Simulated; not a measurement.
# InP: a strain scan

This session takes InP and sets out to see how energy and stress answer to the strain pattern (1, 1, 0, 0, 0, 0).

The COD entry's cell or inner coordinates are ideal or old and differ from later refinements, so a difference from it is no clean test against experiment.

Method: DFT PBE, scalar-relativistic, plane waves, PAW.

## 1. Starting point

The structure is cubic, space group F-43m (No. 216). Conventional cell: a = 5.861 Å, b = 5.861 Å, c = 5.861 Å, α = 90.00°, β = 90.00°, γ = 90.00°. In (site symmetry -43m) is surrounded by 4 P at 2.54 Å. P (site symmetry -43m) is surrounded by 4 In at 2.54 Å.

As a file:

```
CELL_PARAMETERS angstrom
0.00000 2.93050 2.93050
2.93050 0.00000 2.93050
2.93050 2.93050 0.00000
ATOMIC_POSITIONS crystal
In 0.00000 0.00000 0.00000
P 0.75000 0.75000 0.75000
```

No relaxation comes first: the listed cell is the starting point.

## 2. The reference cell

The reference gives a free energy of -6353.9810 eV, pressure 3.34 GPa, largest force 0.000 eV/Å and gap on the mesh 0.72 eV. It was computed beforehand with the settings of the runs below.

## 3. The scan: a strain scan

The cell is strained by ε times the Voigt pattern (1, 1, 0, 0, 0, 0) (xx, yy, zz, yz, xz, xy; engineering shear), with fractional coordinates fixed (clamped ions). The stress on the pattern is the sum of the stress components weighted by it, tension positive.

## 4. Point ε = -0.1500

input.yaml reads:

```yaml
crystal:
  lattice:
    - [0.0, 2.490925, 2.9305]
    - [2.490925, 0.0, 2.9305]
    - [2.490925, 2.490925, 0.0]
  atoms:
    - { symbol: In, position: [0.0, 0.0, 0.0] }
    - { symbol: P, position: [0.75, 0.75, 0.75] }
basis:
  ecutwfc: 420
kpoints:
  mp_grid: { grid: [8, 8, 8] }
hamiltonian:
  xc: pbe
scf:
  occupations: { method: gaussian, width: 0.05 }
output:
  forces: true
  stress: true
  eigenvalues: true
```

Started as:

```sh
$ dft run input.yaml --threads 1 --pin off --max-ram 2560MiB --backend cpu --events-out ev --progress --plain --runs-dir out
```

Output, shortened:

```text
Warning: RAYON_NUM_THREADS=1 ignored (pool sized by the plan → 1); use --threads N
[...]
Pseudopotentials: kind: paw
Pseudopotential: In, paw, valence charge 13, recommended cutoff 420 eV (normal), In.paw
Pseudopotential: P, paw, valence charge 5, recommended cutoff 420 eV (normal), P.paw
Functional definition: PBE
[...]
Crystal: 2 atoms, lattice volume = 36.366 Å³
Basis set: ecut = 420 eV, 729 PW (Γ), exchange–correlation on 54×54×48 points (8 copies of the dense FFT grid, shifted against one another)
Bands: 13, of which v1, the nominal top of the filled ones, is band 9 counted from 1 (8 counted from 0)
Symmetry: 8 space group operations
Space group: I-4m2 (ITA 119), of the structure as read, at distance tolerance 3.3e-5 Å
k-points: 59 of 512 (time reversal used)
[...]
SCF iter   1: F=—  HF=-6352.064906 eV  |F-HF|=—  |Δ(HF+E_count)|=         —  Δρ=1.45e-3  dr2=7.60e-4  ethr=1.77e-3  ⟨swp⟩=6.8  Hψ=5458  notcnv=0
[...]
SCF iter   6: F=-6352.064959 eV  HF=-6352.064959 eV  |F-HF|=1.12e-9  |Δ(HF+E_count)|=   2.07e-8  Δρ=4.68e-6  dr2=5.57e-9  ethr=4.55e-10  ⟨swp⟩=4.0  Hψ=3916  notcnv=0
[...]
SCF converged after 6 iterations
Free energy (F): -6352.064959 eV
[...]
E sigma→0 (E₀):  -6352.064959 eV
Entropy (-TS):   -0.000000 eV (-0.000 meV/atom)
Fermi energy:    12.512765 eV
[...]
--- Forces (eV/Å), atoms counted from 1 ---
  atom   1  In    -0.00000000     0.00000000     0.00000000
  atom   2  P      0.00000000     0.00000000    -0.00000000
[...]
--- Stress (GPa, compression-positive) ---
       51.128738      -0.000000       0.000000
       -0.000000      51.128738       0.000000
        0.000000       0.000000      47.278377
  P = ⅓ Tr σ = 49.8453 GPa (498.453 kbar)
--- Band table (eV; the first three rows and the last of 59) ---
  k-point 0: bands = ["-3.4812", "-3.3636", "-3.3636", "-3.1399", "-2.9857", "-2.2048", "11.0897", "12.3755", "12.3755", "14.2179", "16.0085", "16.0085", "16.0304"]
[...]
```

Run time: 1.5 s. Hardware: 1 thread of Intel Xeon 6975P-C (Granite Rapids), shared host; peak memory 0.35 GiB.

## 5. At ε = 0.1125

input.yaml, as its differences from that of step 4:

```diff
@@ -2,5 +2,5 @@
   lattice:
-    - [0.0, 2.490925, 2.9305]
-    - [2.490925, 0.0, 2.9305]
-    - [2.490925, 2.490925, 0.0]
+    - [0.0, 3.26018125, 2.9305]
+    - [3.26018125, 0.0, 2.9305]
+    - [3.26018125, 3.26018125, 0.0]
   atoms:
```

Started as:

```sh
$ dft run input.yaml --threads 1 --pin off --max-ram 2560MiB --backend cpu --events-out ev --progress --plain --runs-dir out
```

Output, shortened:

```text
[...]
SCF converged after 6 iterations
Free energy (F): -6353.729132 eV
[...]
E sigma→0 (E₀):  -6353.729132 eV
Entropy (-TS):   -0.000002 eV (-0.001 meV/atom)
Fermi energy:    4.725323 eV
[...]
--- Forces (eV/Å), atoms counted from 1 ---
  atom   1  In     0.00000000    -0.00000000     0.00000000
  atom   2  P     -0.00000000    -0.00000000    -0.00000000
[...]
--- Stress (GPa, compression-positive) ---
       -7.830388       0.000000      -0.000000
        0.000000      -7.830388      -0.000000
       -0.000000      -0.000000      -4.172468
  P = ⅓ Tr σ = -6.6111 GPa (-66.111 kbar)
--- Band table (eV; the first three rows and the last of 59) ---
  k-point 0: bands = ["-9.3435", "-9.3435", "-9.3089", "-9.2777", "-9.2508", "-5.6533", "4.1095", "4.4735", "4.4735", "4.8280", "8.5326", "8.7330", "8.7330"]
[...]
```

Wall time 2.4 s (1 thread of Intel Xeon 6975P-C (Granite Rapids), shared host); peak memory 0.39 GiB.

## 6. At ε = -0.0750

input.yaml, as its differences from that of step 5:

```diff
@@ -2,5 +2,5 @@
   lattice:
-    - [0.0, 3.26018125, 2.9305]
-    - [3.26018125, 0.0, 2.9305]
-    - [3.26018125, 3.26018125, 0.0]
+    - [0.0, 2.7107125, 2.9305]
+    - [2.7107125, 0.0, 2.9305]
+    - [2.7107125, 2.7107125, 0.0]
   atoms:
@@ -20 +20,5 @@
   eigenvalues: true
+  write_density: true
+  write_potential: true
+  elf: true
+  volumetric_format: npy
```

Started as:

```sh
$ dft run input.yaml --threads 1 --pin off --max-ram 2560MiB --backend cpu --events-out ev --progress --plain --runs-dir out
```

Output, shortened:

```text
[...]
SCF converged after 6 iterations
Free energy (F): -6353.488627 eV
[...]
E sigma→0 (E₀):  -6353.488627 eV
Fermi energy:    9.889651 eV
[...]
--- Forces (eV/Å), atoms counted from 1 ---
  atom   1  In    -0.00000000    -0.00000000     0.00000000
  atom   2  P      0.00000000     0.00000000    -0.00000000
[...]
--- Stress (GPa, compression-positive) ---
       20.335548       0.000000       0.000000
        0.000000      20.335548       0.000000
        0.000000       0.000000      17.459874
  P = ⅓ Tr σ = 19.3770 GPa (193.770 kbar)
--- Band table (eV; the first three rows and the last of 59) ---
  k-point 0: bands = ["-5.4813", "-5.4408", "-5.4408", "-5.2222", "-5.2037", "-3.5263", "8.8465", "9.3184", "9.3184", "10.6814", "13.2119", "13.2119", "13.2889"]
[...]
```

Run time: 2.3 s. Hardware: 1 thread of Intel Xeon 6975P-C (Granite Rapids), shared host; peak memory 0.37 GiB.

The maps below are laid out on this run's own conventional cell (a, b, c = 3.834, 3.834, 5.861 Å).

Density in a lattice plane of the grid's cell (edges 3.83 and 5.86 Å, at 0.000 of the third edge), which holds In and P.

Values in e/Å³, 12 rows by 8 columns:
```
 5.30  2.37  0.55  0.48  0.49  0.48  0.55  2.37
 0.53  0.45  0.58  0.80  0.56  0.80  0.58  0.45
 0.14  0.21  0.53  0.55  0.04  0.55  0.53  0.21
 0.06  0.11  0.33  0.63  0.56  0.64  0.33  0.11
 0.03  0.05  0.15  0.36  0.49  0.36  0.15  0.05
 0.02  0.03  0.06  0.12  0.16  0.12  0.06  0.03
 0.03  0.03  0.04  0.05  0.06  0.05  0.04  0.03
 0.06  0.05  0.04  0.03  0.03  0.03  0.04  0.05
 0.14  0.11  0.06  0.03  0.02  0.03  0.06  0.11
 0.53  0.34  0.13  0.05  0.03  0.05  0.13  0.35
 5.30  2.36  0.35  0.10  0.06  0.10  0.35  2.36
13.07  5.47  0.60  0.20  0.16  0.20  0.60  5.47
```
Columns run along the first of these edges and rows up along the second, over one cell in 8 and 12 even steps from the bottom left corner. Atoms in the plane (fractional): In at (0.00, 0.00), P at (0.50, 0.75).

ELF in the same plane.

Ten even steps from '0' (0.00) to '9' (0.87):
```
0012247787742210
1122479999974221
2224799757997422
2247997101799742
2258983000489852
1247874000478742
0135787656787531
0013678898876310
0001356787653100
0000124454421000
0000011222110000
0000000000000000
0000000000000000
1110000000000011
2211100000001112
2222110000011222
2222211000112222
1123221101122321
0012222222222210
0002224555422200
```
Columns run along the first of these edges and rows up along the second, over one cell in 16 and 20 even steps from the bottom left corner. Atoms in the plane (fractional): In at (0.00, 0.00), P at (0.50, 0.75).

Both are smooth fields of the valence electrons: close to the nuclei they are not physical.

Outside the cores ELF peaks at 0.89 on the P–In line, 0.9 Å from P; 0.89 in the shell around P, 0.8 Å from P.

## 7. ε = 0.0375

input.yaml reads:

```yaml
crystal:
  lattice:
    - [0.0, 3.04039375, 2.9305]
    - [3.04039375, 0.0, 2.9305]
    - [3.04039375, 3.04039375, 0.0]
  atoms:
    - { symbol: In, position: [0.0, 0.0, 0.0] }
    - { symbol: P, position: [0.75, 0.75, 0.75] }
basis:
  ecutwfc: 420
kpoints:
  mp_grid: { grid: [8, 8, 8] }
hamiltonian:
  xc: pbe
scf:
  occupations: { method: gaussian, width: 0.05 }
output:
  forces: true
  stress: true
  eigenvalues: true
```

Started as:

```sh
$ dft run input.yaml --threads 1 --pin off --max-ram 2560MiB --backend cpu --events-out ev --progress --plain --runs-dir out
```

Output, shortened:

```text
Warning: RAYON_NUM_THREADS=1 ignored (pool sized by the plan → 1); use --threads N
[...]
[... 4 set-up lines as earlier in the session ...]
[...]
Crystal: 2 atoms, lattice volume = 54.179 Å³
Basis set: ecut = 420 eV, 1049 PW (Γ), exchange–correlation on 60×60×60 points (8 copies of the dense FFT grid, shifted against one another)
Bands: 13, of which v1, the nominal top of the filled ones, is band 9 counted from 1 (8 counted from 0)
[... 1 set-up line as earlier in the session ...]
Space group: I-4m2 (ITA 119), of the structure as read, at distance tolerance 3.8e-5 Å
k-points: 59 of 512 (time reversal used)
[...]
SCF iter   1: F=—  HF=-6353.996975 eV  |F-HF|=—  |Δ(HF+E_count)|=         —  Δρ=1.87e-3  dr2=4.26e-3  ethr=1.77e-3  ⟨swp⟩=6.3  Hψ=5084  notcnv=0
[...]
SCF iter   6: F=-6353.994994 eV  HF=-6353.994994 eV  |F-HF|=5.80e-9  |Δ(HF+E_count)|=   6.22e-7  Δρ=7.79e-6  dr2=2.50e-8  ethr=5.56e-10  ⟨swp⟩=5.0  Hψ=4367  notcnv=0
[...]
SCF converged after 6 iterations
Free energy (F): -6353.994994 eV
[...]
E sigma→0 (E₀):  -6353.994993 eV
Entropy (-TS):   -0.000002 eV (-0.001 meV/atom)
Fermi energy:    6.303428 eV
[...]
--- Forces (eV/Å), atoms counted from 1 ---
  atom   1  In    -0.00000000    -0.00000000    -0.00000000
  atom   2  P      0.00000000    -0.00000000     0.00000000
[...]
--- Stress (GPa, compression-positive) ---
       -1.844814      -0.000000      -0.000000
        0.000000      -1.844814       0.000000
       -0.000000       0.000000      -0.412310
  P = ⅓ Tr σ = -1.3673 GPa (-13.673 kbar)
--- Band table (eV; the first three rows and the last of 59) ---
  k-point 0: bands = ["-7.9665", "-7.9665", "-7.9526", "-7.8470", "-7.8410", "-4.9363", "6.0471", "6.0471", "6.2016", "6.4053", "10.1470", "10.2087", "10.2087"]
[...]
```

Wall time 2 s (1 thread of Intel Xeon 6975P-C (Granite Rapids), shared host); peak memory 0.38 GiB.

## 8. Point ε = 0.1500

input.yaml, as its differences from that of step 7:

```diff
@@ -2,5 +2,5 @@
   lattice:
-    - [0.0, 3.04039375, 2.9305]
-    - [3.04039375, 0.0, 2.9305]
-    - [3.04039375, 3.04039375, 0.0]
+    - [0.0, 3.370075, 2.9305]
+    - [3.370075, 0.0, 2.9305]
+    - [3.370075, 3.370075, 0.0]
   atoms:
```

Started as:

```sh
$ dft run input.yaml --threads 1 --pin off --max-ram 2560MiB --backend cpu --events-out ev --progress --plain --runs-dir out
```

Output, shortened:

```text
Warning: RAYON_NUM_THREADS=1 ignored (pool sized by the plan → 1); use --threads N
[...]
[... 4 set-up lines as earlier in the session ...]
[...]
Crystal: 2 atoms, lattice volume = 66.566 Å³
Basis set: ecut = 420 eV, 1321 PW (Γ), exchange–correlation on 60×60×64 points (8 copies of the dense FFT grid, shifted against one another)
Bands: 13, of which v1, the nominal top of the filled ones, is band 9 counted from 1 (8 counted from 0)
[... 1 set-up line as earlier in the session ...]
Space group: I-4m2 (ITA 119), of the structure as read, at distance tolerance 4.1e-5 Å
k-points: 59 of 512 (time reversal used)
[...]
SCF iter   1: F=—  HF=-6353.499034 eV  |F-HF|=—  |Δ(HF+E_count)|=         —  Δρ=1.54e-3  dr2=1.61e-3  ethr=1.77e-3  ⟨swp⟩=6.3  Hψ=4827  notcnv=0
[...]
SCF iter   6: F=-6353.498245 eV  HF=-6353.498245 eV  |F-HF|=5.87e-8  |Δ(HF+E_count)|=   2.40e-6  Δρ=7.46e-6  dr2=2.86e-8  ethr=5.56e-10  ⟨swp⟩=5.0  Hψ=4621  notcnv=0
[...]
SCF converged after 6 iterations
Free energy (F): -6353.498245 eV
[...]
E sigma→0 (E₀):  -6353.498244 eV
Entropy (-TS):   -0.000001 eV (-0.000 meV/atom)
Fermi energy:    4.124429 eV
[...]
--- Forces (eV/Å), atoms counted from 1 ---
  atom   1  In    -0.00000000    -0.00000000     0.00000000
  atom   2  P      0.00000000    -0.00000000     0.00000000
[...]
--- Stress (GPa, compression-positive) ---
       -9.355419      -0.000000       0.000000
       -0.000000      -9.355419       0.000000
        0.000000       0.000000      -4.924562
  P = ⅓ Tr σ = -7.8785 GPa (-78.785 kbar)
--- Band table (eV; the first three rows and the last of 59) ---
  k-point 0: bands = ["-9.9535", "-9.9535", "-9.9109", "-9.9080", "-9.8700", "-5.9665", "3.1087", "3.8198", "3.8198", "4.2361", "7.8363", "8.1067", "8.1067"]
[...]
```

Wall time 2.5 s (1 thread of Intel Xeon 6975P-C (Granite Rapids), shared host); peak memory 0.39 GiB.

(Continued in part 2 of 2.)
